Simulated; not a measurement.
# ZrWO4: one candidate of a structure search, part 2 of 2

Where does this trial cell of ZrWO4 go when cell and atoms are let free?

DFT PBE, scalar-relativistic, plane waves, PAW.

### Step 4. Full relaxation

The end of the coarse run is made exact in the group found at a tolerance of 0.06 Å and reduced to its primitive cell.

Contents of input.yaml:

```yaml
crystal:
  lattice:
    - [0.0, 3.1725083714, 3.1725083714]
    - [3.1725083714, 0.0, 3.1725083714]
    - [3.1725083714, 3.1725083714, 0.0]
  atoms:
    - { symbol: Zr, position: [0.75, 0.75, 0.75] }
    - { symbol: W, position: [0.5, 0.5, 0.5], spin: 0.3 }
    - { symbol: O, position: [0.1253484475, 0.1253484475, 0.1253484475], spin: 0.67 }
    - { symbol: O, position: [0.1253484475, 0.1253484475, 0.6239546575], spin: 0.67 }
    - { symbol: O, position: [0.6239546575, 0.1253484475, 0.1253484475], spin: 0.67 }
    - { symbol: O, position: [0.1253484475, 0.6239546575, 0.1253484475], spin: 0.67 }
basis:
  ecutwfc: 420
kpoints:
  mp_grid: { grid: [10, 10, 10] }
hamiltonian:
  xc: pbe
scf:
  occupations: { method: gaussian, width: 0.1 }
output:
  forces: true
  stress: true
  eigenvalues: true
  populations: true
magnetization:
  spin_polarized: true
relax:
  adjacent_minimum: "off"
  f_tol: 0.01
  max_steps: 80
  cell: { stress_tol: 0.05 }
```

Run with:

```console
dft run input.yaml --threads 1 --pin off --max-ram 2560MiB --backend cpu --events-out ev --progress --plain --runs-dir out
```

Standard output, shortened:

```text
Warning: RAYON_NUM_THREADS=1 ignored (pool sized by the plan → 1); use --threads N
[...]
Pseudopotentials: kind: paw
Pseudopotential: Zr, paw, valence charge 12, recommended cutoff 420 eV (normal), Zr.paw
Pseudopotential: W, paw, valence charge 14, recommended cutoff 420 eV (normal), W.paw
Pseudopotential: O, paw, valence charge 6, recommended cutoff 420 eV (normal), O.paw
Functional definition: PBE
[...]
Crystal: 6 atoms, lattice volume = 63.861 Å³
Basis set: ecut = 420 eV, 1243 PW (Γ), exchange–correlation on 60×60×60 points (8 copies of the dense FFT grid, shifted against one another)
Bands: 33, of which v1, the nominal top of the filled ones, is band 25 counted from 1 (24 counted from 0)
Symmetry: 24 space group operations
Space group: F-43m (ITA 216), of the structure as read, at distance tolerance 4.0e-5 Å
Magnetic group: BNS 216.74 (UNI 1576), of the structure as read, at distance tolerance 4.0e-5 Å
[...]
  F+E_penalty+E_count = -16825.06785596 eV   max|allowed force component| = 6.043e-3 eV/Å   (the final SCF, on the basis selected at the relaxed cell)
  cell:  # Å, volume = 63.8614 Å³
    - [0.0, 3.1725083714, 3.1725083714]
    - [3.1725083714, 0.0, 3.1725083714]
    - [3.1725083714, 3.1725083714, 0.0]
  atoms:
    - { symbol: Zr, position: [0.75, 0.75, 0.75] }
    - { symbol: W, position: [0.5, 0.5, 0.5] }
    - { symbol: O, position: [0.1253484475, 0.1253484475, 0.1253484475] }
    - { symbol: O, position: [0.1253484475, 0.1253484475, 0.6239546575] }
    - { symbol: O, position: [0.6239546575, 0.1253484475, 0.12534844750000002] }
    - { symbol: O, position: [0.1253484475, 0.6239546575, 0.12534844750000002] }
--- Löwdin populations: 6 sites ---
  site symbol       q [e]    m [muB]
     0     Zr     11.1025     0.0250
     1      W     12.9905     0.3414
     2      O      6.4220     0.6526
     3      O      6.4220     0.6526
     4      O      6.4220     0.6526
     5      O      6.4220     0.6526
  spilling = 0.004377 (of n_electrons = 50.000000)
```

Run time: 30 s. Hardware: 1 thread of Intel Xeon 6975P-C (Granite Rapids), shared host; peak memory 0.52 GiB.

Relaxation path:

```csv
step,energy from step 1 (eV/cell),largest force component (eV/Å),pressure (GPa),volume (Å³)
1,0.0000,0.0060,0.04,63.86
2,0.0000,0.0060,0.04,63.86
```

Step 1 is the start. Step 2 repeats the geometry before it on a plane-wave basis chosen anew for that cell, so its energy need not be comparable with the rows above.

Lengths and angles in the start's conventional setting:

|  | before | after | change |
| --- | --- | --- | --- |
| a (Å) | 6.345 | 6.345 | 0.0 % |
| b (Å) | 6.345 | 6.345 | 0.0 % |
| c (Å) | 6.345 | 6.345 | 0.0 % |
| volume (Å³/atom) | 10.64 | 10.64 | 0.0 % |
| shortest distance (Å) | 2.237 | 2.237 | 0.0 % |
| space group (0.01 Å) | F-43m | F-43m | same |

Forces and stress were held to the start's 24 operations: a distortion of lower symmetry was not tested.

Site by site:

```tsv
atom	moment in the atom's sphere (μB)	Löwdin electrons
Zr1	0.04	11.10
W2	0.29	12.99
O3	0.62	6.42
O4	0.62	6.42
O5	0.62	6.42
O6	0.62	6.42
```

The Löwdin counts miss 0.22 of the 50 electrons, which the atomic orbitals do not span, so they are no charges.

### Step 5. Results

What follows sums up all 2 parts. Changes of volume or cell count from the first structure of part 1.

| quantity | value |
| --- | --- |
| symmetry at the end (tolerance 0.05 Å) | space group F-43m (No. 216) |
| conventional cell | a = 6.345 Å, b = 6.345 Å, c = 6.345 Å, α = 90.00°, β = 90.00°, γ = 90.00° |
| volume | 10.64 Å³/atom |
| energy over the elements (uncorrected; H, N, O, F and Cl as molecules) | +0.58 eV/atom |
| gap on the mesh | none (metal) |
| total moment | 2.97 μB/cell |

The space group F-43m (No. 216) is kept, and the volume per atom shrinks by 5.5 % from the first guess. The formation energy is positive, so the separate elements lie lower. No finished test with a distortion of lower symmetry is shown, so the end may be a saddle point. Spin-orbit coupling is left out for W. Other magnetic orders were not searched.
